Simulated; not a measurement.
**Si: one atom moved over a plane**

Aim: for Si, map the energy of atom 1 (Si) over a plane.

Program: an electronic-structure code. Level of theory: DFT r2SCAN, scalar-relativistic, plane waves, PAW. These are calculated values, not measurements.

1 further run of the same task is left out (set aside as unsound or not needed). Runs told in other sessions of the task aren't counted.

### Step 1. The structure to begin with

The structure is tetragonal, space group I4/mmm (No. 139). The conventional cell has a = 6.655 Å, b = 6.655 Å, c = 3.844 Å, α = 90.00°, β = 90.00°, γ = 90.00°. Around Si (site symmetry m2m) lie 4 Si at 2.34 to 2.38 Å.

Coordinates:

```xyz
4
Lattice="-3.3273 3.3273 1.9219 3.3273 -3.3273 1.9219 3.3273 3.3273 -1.9219" Properties=species:S:1:pos:R:3 pbc="T T T"
Si    1.1895    1.1895    0.0000
Si    2.1378    2.1378    1.9219
Si    2.1378   -2.1378    1.9219
Si   -2.1378    2.1378    1.9219
```

It goes back to an entry of the Materials Project, which need not be the stable form.

This cell was relaxed beforehand with the same method: volume 21.28 Å³/atom, gap on the mesh 0.48 eV.

### Step 2. Zero of energy

The reference gives a free energy of -2555.7981 eV, pressure 0.02 GPa, largest force 0.003 eV/Å and gap on the mesh 0.48 eV. It was computed beforehand with the settings of the runs below.

### Step 3. The scan: one atom moved over a plane

Atom 1 (Si) is moved by p along (1.000, 0.000, 0.000) and q along (0.000, 0.000, 1.000) (Å), all else fixed; its images in the other cells move with it. Points alike by symmetry are run once.

### Step 4. At p = -0.200, q = -0.200

Contents of input.yaml:

```yaml
crystal:
  lattice:
    - [-3.3273296544, 3.3273296544, 1.9218805215]
    - [3.3273296544, -3.3273296544, 1.9218805215]
    - [3.3273296544, 3.3273296544, -1.9218805215]
  atoms:
    - { symbol: Si, position: [0.1267208287, 0.0966666981, 0.3274522684] }
    - { symbol: Si, position: [0.8212468005, 0.8212468005, 0.642493601] }
    - { symbol: Si, position: [0.1787531995, 0.8212468005, 0.0] }
    - { symbol: Si, position: [0.8212468005, 0.1787531995, 0.0] }
basis:
  ecutwfc: 500
kpoints:
  mp_grid: { grid: [10, 10, 10] }
hamiltonian:
  xc: r2scan
scf:
  occupations: { method: gaussian, width: 0.05 }
output:
  forces: true
  stress: true
  eigenvalues: true
  write_density: true
  write_potential: true
  elf: true
  volumetric_format: npy
```

Launch:

```console
$ dft run input.yaml --threads 2 --pin off --max-ram 5120MiB --backend cpu --events-out ev --progress --plain --runs-dir out
```

What it wrote, shortened:

```text
Warning: RAYON_NUM_THREADS=2 ignored (pool sized by the plan → 2); use --threads N
[...]
Pseudopotentials: kind: paw
Pseudopotential: Si, paw, valence charge 4, recommended cutoff 500 eV (meta_gga), Si.paw
Functional definition: r2SCAN
[...]
Crystal: 4 atoms, lattice volume = 85.109 Å³
Basis set: ecut = 500 eV, 2111 PW (Γ), exchange–correlation on 160×160×160 points (64 copies of the dense FFT grid, shifted against one another)
Bands: 12, of which v1, the nominal top of the filled ones, is band 8 counted from 1 (7 counted from 0)
Symmetry: 1 space group operations
Space group: P1 (ITA 1), of the structure as read, at distance tolerance 4.4e-5 Å
k-points: 504 of 1000 (time reversal used)
[...]
SCF iter   1: F=—  HF=-2555.288810 eV  |F-HF|=—  |Δ(HF+E_count)|=         —  Δρ=4.57e-3  dr2=1.65e-2  dr2_τ=2.55e-2  ethr=1.77e-3  ⟨swp⟩=6.3  Hψ=45950  notcnv=0
[...]
SCF iter   6: F=-2555.317405 eV  HF=-2555.317405 eV  |F-HF|=3.76e-8  |Δ(HF+E_count)|=   2.99e-7  Δρ=1.13e-5  dr2=9.01e-8  dr2_τ=1.36e-9  ethr=6.25e-10  ⟨swp⟩=8.1  Hψ=50565  notcnv=0
[...]
SCF converged after 6 iterations
Free energy (F): -2555.317405 eV
[...]
E sigma→0 (E₀):  -2555.317240 eV
Entropy (-TS):   -0.000330 eV (-0.083 meV/atom)
Fermi energy:    5.981374 eV
[...]
--- Forces (eV/Å), atoms counted from 1 ---
  atom   1  Si     2.84172924     0.05967645     1.70043756
  atom   2  Si    -0.54474053    -0.18279900    -1.62118911
  atom   3  Si    -2.05142040    -0.04746353     0.02502393
  atom   4  Si    -0.24554184     0.17061738    -0.10428246
[...]
--- Stress (GPa, compression-positive) ---
        7.162347      -0.564748      -2.807080
       -0.564747      -1.125824      -1.601100
       -2.807079      -1.601100      -1.069215
  P = ⅓ Tr σ = 1.6558 GPa (16.558 kbar)
--- Band table (eV; the first three rows and the last of 504) ---
  k-point 0: bands = ["-6.9955", "-2.2542", "-0.5812", "0.0950", "1.4467", "4.0316", "4.8253", "4.9775", "6.8666", "7.5490", "7.7683", "8.1991"]
[...]
```

It took 66 s on 2 threads of Intel Xeon Platinum 8488C (Sapphire Rapids), shared host; peak memory 1.1 GiB.

Density in a lattice plane of the grid's cell (edges 5.08 and 5.08 Å, at 0.821 of the third edge), which holds Si.

Ten even steps from ' ' (0.02 e/Å³) to '@' (0.56 e/Å³):
```
####++--::::==**##**++==----::::::::::::::--==++
%%@@%%**====++****++====------------------==++##
@@@@@@%%****++++====----------========++++**##%%
@@@@%%**++==----::::::::::--====++********##%%@@
@@##**==--::::..........::--==++**##**++++**%%@@
##**==--::....      ....::::==++##**++::::--**##
**==--::..            ....::--++**++--..  ..==**
++--::..                ..::--==++==::....--++**
==--....                  ..::--========++**##**
==::....                  ....::==++**##%%@@%%**
==--....                    ..::--==**##%%%%##**
==--::....                    ..::--==**####**++
==--::::....                  ....::--++******++
++====--::::....                ..::--==++++++++
****++++==--::::....            ..::::--====++++
########**++==--::::....      ......::----==++**
##@@@@%%##**++====--::..............::::--==++**
##@@@@##++====++++==--::::........::::::----==**
##%%**==::..--++****==--::::::....::::::::--==++
****==..  ..--++##**++==--::::::::::::::::::--++
```
Columns run along the first of these edges and rows up along the second, over one cell in 24 and 20 even steps from the bottom left corner. Atoms in the plane (fractional): Si at (0.82, 0.64), Si at (0.18, 0.00).

ELF in the same plane.

Values, 12 rows by 12 columns:
```
0.79 0.63 0.31 0.43 0.81 0.79 0.59 0.45 0.45 0.35 0.32 0.58
0.94 0.92 0.71 0.62 0.69 0.62 0.53 0.66 0.75 0.66 0.58 0.82
0.93 0.89 0.69 0.45 0.37 0.36 0.54 0.80 0.86 0.62 0.37 0.75
0.75 0.68 0.40 0.16 0.10 0.20 0.53 0.78 0.75 0.38 0.42 0.40
0.61 0.41 0.14 0.04 0.03 0.10 0.38 0.61 0.52 0.26 0.30 0.44
0.73 0.39 0.11 0.02 0.01 0.03 0.16 0.38 0.50 0.60 0.80 0.86
0.73 0.41 0.19 0.08 0.03 0.02 0.05 0.19 0.48 0.77 0.89 0.88
0.63 0.57 0.46 0.27 0.11 0.04 0.02 0.08 0.34 0.67 0.80 0.75
0.75 0.82 0.72 0.49 0.29 0.14 0.05 0.08 0.27 0.51 0.56 0.57
0.87 0.89 0.73 0.48 0.45 0.36 0.19 0.16 0.33 0.46 0.48 0.66
0.81 0.69 0.31 0.24 0.56 0.64 0.44 0.30 0.36 0.37 0.37 0.60
0.59 0.28 0.46 0.32 0.73 0.80 0.60 0.37 0.31 0.22 0.19 0.41
```
Columns run along the first of these edges and rows up along the second, over one cell in 12 and 12 even steps from the bottom left corner. Atoms in the plane (fractional): Si at (0.82, 0.64), Si at (0.18, 0.00).

Both are smooth fields of the valence electrons: close to the nuclei they are not physical.

Outside the cores ELF peaks at 0.96 on the Si–Si line, 1.1 Å from Si.

### Step 5. p = -0.200, q = 0.000

input.yaml, as its differences from that of step 4:

```diff
@@ -6,3 +6,3 @@
   atoms:
-    - { symbol: Si, position: [0.1267208287, 0.0966666981, 0.3274522684] }
+    - { symbol: Si, position: [0.1787531995, 0.1486990689, 0.3274522684] }
     - { symbol: Si, position: [0.8212468005, 0.8212468005, 0.642493601] }
@@ -22,5 +22 @@
   eigenvalues: true
-  write_density: true
-  write_potential: true
-  elf: true
-  volumetric_format: npy
```

Launch:

```console
$ dft run input.yaml --threads 2 --pin off --max-ram 5120MiB --backend cpu --events-out ev --progress --plain --runs-dir out
```

What it wrote, shortened:

```text
Warning: RAYON_NUM_THREADS=2 ignored (pool sized by the plan → 2); use --threads N
[...]
Pseudopotentials: kind: paw
Pseudopotential: Si, paw, valence charge 4, recommended cutoff 500 eV (meta_gga), Si.paw
Functional definition: r2SCAN
[...]
Crystal: 4 atoms, lattice volume = 85.109 Å³
Basis set: ecut = 500 eV, 2111 PW (Γ), exchange–correlation on 160×160×160 points (64 copies of the dense FFT grid, shifted against one another)
Bands: 12, of which v1, the nominal top of the filled ones, is band 8 counted from 1 (7 counted from 0)
Symmetry: 2 space group operations
Space group: Cm (ITA 8), of the structure as read, at distance tolerance 4.4e-5 Å
k-points: 282 of 1000 (time reversal used)
[...]
SCF iter   1: F=—  HF=-2555.456546 eV  |F-HF|=—  |Δ(HF+E_count)|=         —  Δρ=4.64e-3  dr2=1.76e-2  dr2_τ=2.54e-2  ethr=1.77e-3  ⟨swp⟩=6.3  Hψ=25586  notcnv=0
[...]
SCF iter   6: F=-2555.485828 eV  HF=-2555.485828 eV  |F-HF|=3.63e-8  |Δ(HF+E_count)|=   2.82e-7  Δρ=1.10e-5  dr2=8.43e-8  dr2_τ=1.43e-9  ethr=6.25e-10  ⟨swp⟩=4.4  Hψ=20243  notcnv=0
[...]
SCF converged after 6 iterations
Free energy (F): -2555.485828 eV
[...]
E sigma→0 (E₀):  -2555.485730 eV
Entropy (-TS):   -0.000196 eV (-0.049 meV/atom)
Fermi energy:    5.884917 eV
[...]
--- Forces (eV/Å), atoms counted from 1 ---
  atom   1  Si     3.39917538     0.44495053     0.00000000
  atom   2  Si    -0.95181644    -0.51749972     0.00000000
  atom   3  Si    -2.24254751    -0.01537298     0.00000000
  atom   4  Si    -0.20477715     0.08795386     0.00000000
[...]
--- Stress (GPa, compression-positive) ---
        7.172092      -1.050329       0.000000
       -1.050328      -1.256227       0.000000
        0.000000       0.000000      -1.990461
  P = ⅓ Tr σ = 1.3085 GPa (13.085 kbar)
--- Band table (eV; the first three rows and the last of 282) ---
  k-point 0: bands = ["-6.9816", "-2.1753", "-0.5900", "0.0939", "1.4934", "4.0619", "4.7296", "4.9040", "6.9668", "7.5661", "7.8553", "8.2093"]
[...]
```

Run time: 26 s. Hardware: 2 threads of Intel Xeon Platinum 8488C (Sapphire Rapids), shared host; peak memory 0.84 GiB.

### Step 6. p = 0.000, q = -0.200

input.yaml, as its differences from that of step 5:

```diff
@@ -6,3 +6,3 @@
   atoms:
-    - { symbol: Si, position: [0.1787531995, 0.1486990689, 0.3274522684] }
+    - { symbol: Si, position: [0.1267208287, 0.1267208287, 0.3575063991] }
     - { symbol: Si, position: [0.8212468005, 0.8212468005, 0.642493601] }
```

Launch:

```console
$ dft run input.yaml --threads 2 --pin off --max-ram 5120MiB --backend cpu --events-out ev --progress --plain --runs-dir out
```

What it wrote, shortened:

```text
Warning: RAYON_NUM_THREADS=2 ignored (pool sized by the plan → 2); use --threads N
[...]
Pseudopotentials: kind: paw
Pseudopotential: Si, paw, valence charge 4, recommended cutoff 500 eV (meta_gga), Si.paw
Functional definition: r2SCAN
[...]
Crystal: 4 atoms, lattice volume = 85.109 Å³
Basis set: ecut = 500 eV, 2111 PW (Γ), exchange–correlation on 160×160×160 points (64 copies of the dense FFT grid, shifted against one another)
Bands: 12, of which v1, the nominal top of the filled ones, is band 8 counted from 1 (7 counted from 0)
Symmetry: 2 space group operations
Space group: Cm (ITA 8), of the structure as read, at distance tolerance 4.4e-5 Å
k-points: 282 of 1000 (time reversal used)
[...]
SCF iter   1: F=—  HF=-2555.496281 eV  |F-HF|=—  |Δ(HF+E_count)|=         —  Δρ=4.40e-3  dr2=1.42e-2  dr2_τ=2.46e-2  ethr=1.77e-3  ⟨swp⟩=6.2  Hψ=25542  notcnv=0
[...]
SCF iter   6: F=-2555.526103 eV  HF=-2555.526103 eV  |F-HF|=1.93e-8  |Δ(HF+E_count)|=   1.61e-7  Δρ=9.30e-6  dr2=9.39e-8  dr2_τ=1.20e-9  ethr=6.25e-10  ⟨swp⟩=4.5  Hψ=19226  notcnv=0
[...]
SCF converged after 6 iterations
Free energy (F): -2555.526103 eV
[...]
E sigma→0 (E₀):  -2555.526080 eV
Entropy (-TS):   -0.000047 eV (-0.012 meV/atom)
Fermi energy:    6.114554 eV
[...]
--- Forces (eV/Å), atoms counted from 1 ---
  atom   1  Si    -0.49447642    -0.49447642     2.73984741
  atom   2  Si     0.45471822     0.45471822    -2.48497551
  atom   3  Si     0.05047969    -0.01070599    -0.12743488
  atom   4  Si    -0.01070599     0.05047969    -0.12743488
[...]
--- Stress (GPa, compression-positive) ---
        0.467110       0.663028      -2.838562
        0.663028       0.467110      -2.838562
       -2.838562      -2.838562       1.547503
  P = ⅓ Tr σ = 0.8272 GPa (8.272 kbar)
--- Band table (eV; the first three rows and the last of 282) ---
  k-point 0: bands = ["-6.9050", "-2.5052", "-0.0627", "-0.0576", "1.7400", "4.1399", "4.3434", "5.1903", "7.1046", "7.5018", "7.5828", "8.2639"]
[...]
```

It took 29 s on 2 threads of Intel Xeon Platinum 8488C (Sapphire Rapids), shared host; peak memory 0.83 GiB.

### Step 7. At p = 0.200, q = -0.200

input.yaml, as its differences from that of step 6:

```diff
@@ -6,3 +6,3 @@
   atoms:
-    - { symbol: Si, position: [0.1267208287, 0.1267208287, 0.3575063991] }
+    - { symbol: Si, position: [0.1267208287, 0.1567749593, 0.3875605297] }
     - { symbol: Si, position: [0.8212468005, 0.8212468005, 0.642493601] }
```

Launch:

```console
$ dft run input.yaml --threads 2 --pin off --max-ram 5120MiB --backend cpu --events-out ev --progress --plain --runs-dir out
```

What it wrote, shortened:

```text
[...]
SCF converged after 7 iterations
Free energy (F): -2555.208655 eV
[...]
E sigma→0 (E₀):  -2555.208655 eV
Entropy (-TS):   -0.000001 eV (-0.000 meV/atom)
Fermi energy:    6.164410 eV
[...]
--- Forces (eV/Å), atoms counted from 1 ---
  atom   1  Si    -2.47982189    -1.42595535     3.74919518
  atom   2  Si     1.31749151     1.32659942    -3.44239211
  atom   3  Si     0.97091171     0.01283856    -0.14875269
  atom   4  Si     0.19140881     0.08651903    -0.15805449
[...]
--- Stress (GPa, compression-positive) ---
       -2.726359       1.614500      -3.032569
        1.614500       1.717273      -4.396662
       -3.032569      -4.396662       5.285106
  P = ⅓ Tr σ = 1.4253 GPa (14.253 kbar)
--- Band table (eV; the first three rows and the last of 504) ---
  k-point 0: bands = ["-6.9025", "-2.7289", "-0.1851", "0.3406", "2.0220", "3.8420", "4.1920", "5.4343", "7.0913", "7.2309", "7.5633", "8.2310"]
[...]
```

It took 49 s on 2 threads of Intel Xeon Platinum 8488C (Sapphire Rapids), shared host; peak memory 1.1 GiB.

### Step 8. Point p = 0.200, q = 0.000

input.yaml, as its differences from that of step 7:

```diff
@@ -6,3 +6,3 @@
   atoms:
-    - { symbol: Si, position: [0.1267208287, 0.1567749593, 0.3875605297] }
+    - { symbol: Si, position: [0.1787531995, 0.2088073301, 0.3875605297] }
     - { symbol: Si, position: [0.8212468005, 0.8212468005, 0.642493601] }
```

Launch:

```console
$ dft run input.yaml --threads 2 --pin off --max-ram 5120MiB --backend cpu --events-out ev --progress --plain --runs-dir out
```

What it wrote, shortened:

```text
Warning: RAYON_NUM_THREADS=2 ignored (pool sized by the plan → 2); use --threads N
[...]
Pseudopotentials: kind: paw
Pseudopotential: Si, paw, valence charge 4, recommended cutoff 500 eV (meta_gga), Si.paw
Functional definition: r2SCAN
[...]
Crystal: 4 atoms, lattice volume = 85.109 Å³
Basis set: ecut = 500 eV, 2111 PW (Γ), exchange–correlation on 160×160×160 points (64 copies of the dense FFT grid, shifted against one another)
Bands: 12, of which v1, the nominal top of the filled ones, is band 8 counted from 1 (7 counted from 0)
Symmetry: 2 space group operations
Space group: Cm (ITA 8), of the structure as read, at distance tolerance 4.4e-5 Å
k-points: 282 of 1000 (time reversal used)
[...]
SCF iter   1: F=—  HF=-2555.549092 eV  |F-HF|=—  |Δ(HF+E_count)|=         —  Δρ=4.22e-3  dr2=1.20e-2  dr2_τ=2.40e-2  ethr=1.77e-3  ⟨swp⟩=6.2  Hψ=25443  notcnv=0
[...]
SCF iter   6: F=-2555.579532 eV  HF=-2555.579532 eV  |F-HF|=3.63e-8  |Δ(HF+E_count)|=   8.50e-8  Δρ=1.12e-5  dr2=8.39e-8  dr2_τ=1.62e-9  ethr=6.25e-10  ⟨swp⟩=4.3  Hψ=19790  notcnv=0
[...]
SCF converged after 6 iterations
Free energy (F): -2555.579532 eV
[...]
E sigma→0 (E₀):  -2555.579530 eV
Entropy (-TS):   -0.000004 eV (-0.001 meV/atom)
Fermi energy:    6.196823 eV
[...]
--- Forces (eV/Å), atoms counted from 1 ---
  atom   1  Si    -1.99070748    -0.75399131     0.00000000
  atom   2  Si     0.82566539     0.68580489     0.00000000
  atom   3  Si     0.97329341     0.02179801     0.00000000
  atom   4  Si     0.19177136     0.04635448     0.00000000
[...]
--- Stress (GPa, compression-positive) ---
       -3.289032       0.879600       0.000000
        0.879600       0.917079       0.000000
        0.000000       0.000000       3.051318
  P = ⅓ Tr σ = 0.2265 GPa (2.265 kbar)
--- Band table (eV; the first three rows and the last of 282) ---
  k-point 0: bands = ["-6.8680", "-2.6391", "-0.1794", "0.3552", "2.1128", "3.6272", "4.2217", "5.4051", "7.2563", "7.5898", "7.6258", "7.8804"]
[...]
```

It took 25 s on 2 threads of Intel Xeon Platinum 8488C (Sapphire Rapids), shared host; peak memory 0.83 GiB.

### Step 9. Point p = -0.200, q = -0.100

input.yaml, as its differences from that of step 8:

```diff
@@ -6,3 +6,3 @@
   atoms:
-    - { symbol: Si, position: [0.1787531995, 0.2088073301, 0.3875605297] }
+    - { symbol: Si, position: [0.1527370141, 0.1226828835, 0.3274522684] }
     - { symbol: Si, position: [0.8212468005, 0.8212468005, 0.642493601] }
```

Launch:

```console
$ dft run input.yaml --threads 2 --pin off --max-ram 5120MiB --backend cpu --events-out ev --progress --plain --runs-dir out
```

What it wrote, shortened:

```text
[...]
SCF converged after 7 iterations
Free energy (F): -2555.444053 eV
[...]
E sigma→0 (E₀):  -2555.443910 eV
Entropy (-TS):   -0.000285 eV (-0.071 meV/atom)
Fermi energy:    5.910949 eV
[...]
--- Forces (eV/Å), atoms counted from 1 ---
  atom   1  Si     3.25584493     0.34477864     0.83784994
  atom   2  Si    -0.84689995    -0.43032222    -0.80676465
  atom   3  Si    -2.19143562    -0.02634820     0.01842856
  atom   4  Si    -0.21751056     0.11190052    -0.04951434
[...]
--- Stress (GPa, compression-positive) ---
        7.159535      -0.937909      -1.387059
       -0.937909      -1.237614      -0.774458
       -1.387059      -0.774458      -1.764128
  P = ⅓ Tr σ = 1.3859 GPa (13.859 kbar)
--- Band table (eV; the first three rows and the last of 504) ---
  k-point 0: bands = ["-6.9852", "-2.1959", "-0.5878", "0.0942", "1.4809", "4.0540", "4.7544", "4.9217", "6.9411", "7.5623", "7.8327", "8.2066"]
[...]
```

Wall time 47 s (2 threads of Intel Xeon Platinum 8488C (Sapphire Rapids), shared host); peak memory 1.1 GiB.

### Step 10. Point p = -0.100, q = -0.200

input.yaml, as its differences from that of step 9:

```diff
@@ -6,3 +6,3 @@
   atoms:
-    - { symbol: Si, position: [0.1527370141, 0.1226828835, 0.3274522684] }
+    - { symbol: Si, position: [0.1267208287, 0.1116937634, 0.3424793337] }
     - { symbol: Si, position: [0.8212468005, 0.8212468005, 0.642493601] }
```

Launch:

```console
$ dft run input.yaml --threads 2 --pin off --max-ram 5120MiB --backend cpu --events-out ev --progress --plain --runs-dir out
```

What it wrote, shortened:

```text
[...]
SCF converged after 6 iterations
Free energy (F): -2555.505009 eV
[...]
E sigma→0 (E₀):  -2555.504944 eV
Entropy (-TS):   -0.000129 eV (-0.032 meV/atom)
Fermi energy:    6.038823 eV
[...]
--- Forces (eV/Å), atoms counted from 1 ---
  atom   1  Si     0.97657666    -0.16234724     2.22671989
  atom   2  Si    -0.05299769     0.09879558    -2.03602971
  atom   3  Si    -0.80515496    -0.02682352    -0.07256173
  atom   4  Si    -0.11842215     0.09038530    -0.11813292
[...]
--- Stress (GPa, compression-positive) ---
        3.213552       0.053629      -2.764156
        0.053629      -0.302204      -2.163648
       -2.764157      -2.163648       0.093722
  P = ⅓ Tr σ = 1.0017 GPa (10.017 kbar)
--- Band table (eV; the first three rows and the last of 504) ---
  k-point 0: bands = ["-6.9377", "-2.3807", "-0.3092", "0.0151", "1.5925", "4.0957", "4.5981", "5.0706", "6.9995", "7.5734", "7.6523", "8.2402"]
[...]
```

Wall time 46 s (2 threads of Intel Xeon Platinum 8488C (Sapphire Rapids), shared host); peak memory 1.1 GiB.

### Step 11. Point p = -0.100, q = 0.000

input.yaml, as its differences from that of step 10:

```diff
@@ -6,3 +6,3 @@
   atoms:
-    - { symbol: Si, position: [0.1267208287, 0.1116937634, 0.3424793337] }
+    - { symbol: Si, position: [0.1787531995, 0.1637261342, 0.3424793337] }
     - { symbol: Si, position: [0.8212468005, 0.8212468005, 0.642493601] }
```

Launch:

```console
$ dft run input.yaml --threads 2 --pin off --max-ram 5120MiB --backend cpu --events-out ev --progress --plain --runs-dir out
```

What it wrote, shortened:

```text
Warning: RAYON_NUM_THREADS=2 ignored (pool sized by the plan → 2); use --threads N
[...]
Pseudopotentials: kind: paw
Pseudopotential: Si, paw, valence charge 4, recommended cutoff 500 eV (meta_gga), Si.paw
Functional definition: r2SCAN
[...]
Crystal: 4 atoms, lattice volume = 85.109 Å³
Basis set: ecut = 500 eV, 2111 PW (Γ), exchange–correlation on 160×160×160 points (64 copies of the dense FFT grid, shifted against one another)
Bands: 12, of which v1, the nominal top of the filled ones, is band 8 counted from 1 (7 counted from 0)
Symmetry: 2 space group operations
Space group: Cm (ITA 8), of the structure as read, at distance tolerance 4.4e-5 Å
k-points: 282 of 1000 (time reversal used)
[...]
SCF iter   1: F=—  HF=-2555.696153 eV  |F-HF|=—  |Δ(HF+E_count)|=         —  Δρ=4.45e-3  dr2=1.56e-2  dr2_τ=2.44e-2  ethr=1.77e-3  ⟨swp⟩=6.3  Hψ=25330  notcnv=0
[...]
SCF iter   6: F=-2555.726605 eV  HF=-2555.726605 eV  |F-HF|=3.68e-8  |Δ(HF+E_count)|=   2.71e-7  Δρ=9.29e-6  dr2=4.63e-8  dr2_τ=8.91e-10  ethr=6.25e-10  ⟨swp⟩=4.5  Hψ=19231  notcnv=0
[...]
SCF converged after 6 iterations
Free energy (F): -2555.726605 eV
[...]
E sigma→0 (E₀):  -2555.726605 eV
Entropy (-TS):   -0.000001 eV (-0.000 meV/atom)
Fermi energy:    5.951033 eV
[...]
--- Forces (eV/Å), atoms counted from 1 ---
  atom   1  Si     1.49151049     0.26957468     0.00000000
  atom   2  Si    -0.48377462    -0.28763104     0.00000000
  atom   3  Si    -0.91350147    -0.00755694     0.00000000
  atom   4  Si    -0.09422811     0.02561904     0.00000000
[...]
--- Stress (GPa, compression-positive) ---
        2.941278      -0.518794       0.000000
       -0.518793      -0.593049       0.000000
        0.000000       0.000000      -1.100475
  P = ⅓ Tr σ = 0.4159 GPa (4.159 kbar)
--- Band table (eV; the first three rows and the last of 282) ---
  k-point 0: bands = ["-6.9187", "-2.2987", "-0.3126", "0.0156", "1.6471", "4.1268", "4.4531", "5.0265", "7.1437", "7.5963", "7.7482", "8.2513"]
[...]
```

Wall time 28 s (2 threads of Intel Xeon Platinum 8488C (Sapphire Rapids), shared host); peak memory 0.84 GiB.

[end of part 1 of 2]
